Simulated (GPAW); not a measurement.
The system is VSe2.

```
Se V
1.0
     3.35500    0.00000    0.00000
    -1.67750    2.90552    0.00000
     0.00000    0.00000    6.13400
Se V
2 1
Direct
  0.66667 0.33333 0.75000
  0.33333 0.66667 0.25000
  0.00000 0.00000 0.00000
```

* Program: GPAW 26.7.0
* Task: relaxation of cell and atoms
* Functional: RPBE
* Potentials or basis: the program's PAW data sets (release 1.2.1) made for this functional
* Cutoff: 600 eV
* Basis: pw
* k mesh: 6 × 6 × 3
* Occupations: fermi-dirac, width 0.05 eV
* Spin: collinear spin, ferromagnetic start
* Starting moments: [0.0, 0.0, 2.0] μB

At the start: pressure 6.0 GPa; volume 19.93 Å³/atom.

Question: Where does the relaxation end?

Answer: Over 19 steps the energy falls by 64.2 meV/atom and the volume is 27.96 Å³/atom (+40.3 %); space group P-3m1 (No. 164, to 0.05 Å); moment 0.85 μB per cell.

Step by step:
```
step  energy change (eV)  largest force (eV/Å)  pressure (GPa)  volume (Å³)
   1              0.0000                0.5684            6.01        59.79
   2             -0.0299                0.3112            4.41        60.44
   3             -0.0612                0.2200            1.10        62.07
   4             -0.0642                0.2686            0.73        62.42
   5             -0.0803                0.3830           -0.45        64.29
   6             -0.0989                0.3947           -1.22        66.94
   7             -0.1249                0.2808           -1.20        70.54
   8             -0.1346                0.0194           -1.17        74.88
   9             -0.1396                0.0114           -0.68        73.18
  10             -0.1427                0.0470           -0.12        72.37
  11             -0.1466                0.1043            0.34        72.16
  12             -0.1557                0.1845            0.96        72.67
  13             -0.1713                0.2183            0.87        74.35
  14             -0.1831                0.0736            0.92        76.38
  15             -0.1852                0.0500            0.47        76.96
  16             -0.1875                0.0004            0.15        78.68
  17             -0.1909                0.0043            0.12        81.46
  18             -0.1929                0.0172           -0.08        85.18
  19             -0.1927                0.0005           -0.01        83.87
```

Final structure:
```cif
data_structure
_symmetry_space_group_name_H-M 'P 1'
_symmetry_Int_Tables_number 1
_cell_length_a 3.4101
_cell_length_b 3.4101
_cell_length_c 8.3278
_cell_angle_alpha 90.000
_cell_angle_beta 90.000
_cell_angle_gamma 120.000
_cell_volume 83.87
loop_
_atom_site_label
_atom_site_type_symbol
_atom_site_fract_x
_atom_site_fract_y
_atom_site_fract_z
_atom_site_occupancy
Se1 Se 0.66667 0.33333 0.81056 1
Se2 Se 0.33333 0.66667 0.18944 1
V1 V 0.00000 0.00000 0.00000 1
```

Caveat: the k mesh is coarse (spacing up to 0.36 Å⁻¹), so the values aren't converged; each step starts from the last one's moments, so a moment once lost doesn't come back; the real-space grid changes only in steps as the cell moves; the volume moved by over 15 % at a fixed basis, so the end points are rough; this functional lacks dispersion, which binds the layers, so the pressure and a relaxed spacing across them are unreliable, and here the layers came unbound; the volume moved by +40 % from the deposited cell, more than functionals usually miss.

Cost: the RPBE cell relaxation behind this (3 atoms in its input) took 14 min of wall time on one thread of Arm Neoverse V2. The host was shared with other jobs, which can slow a run.
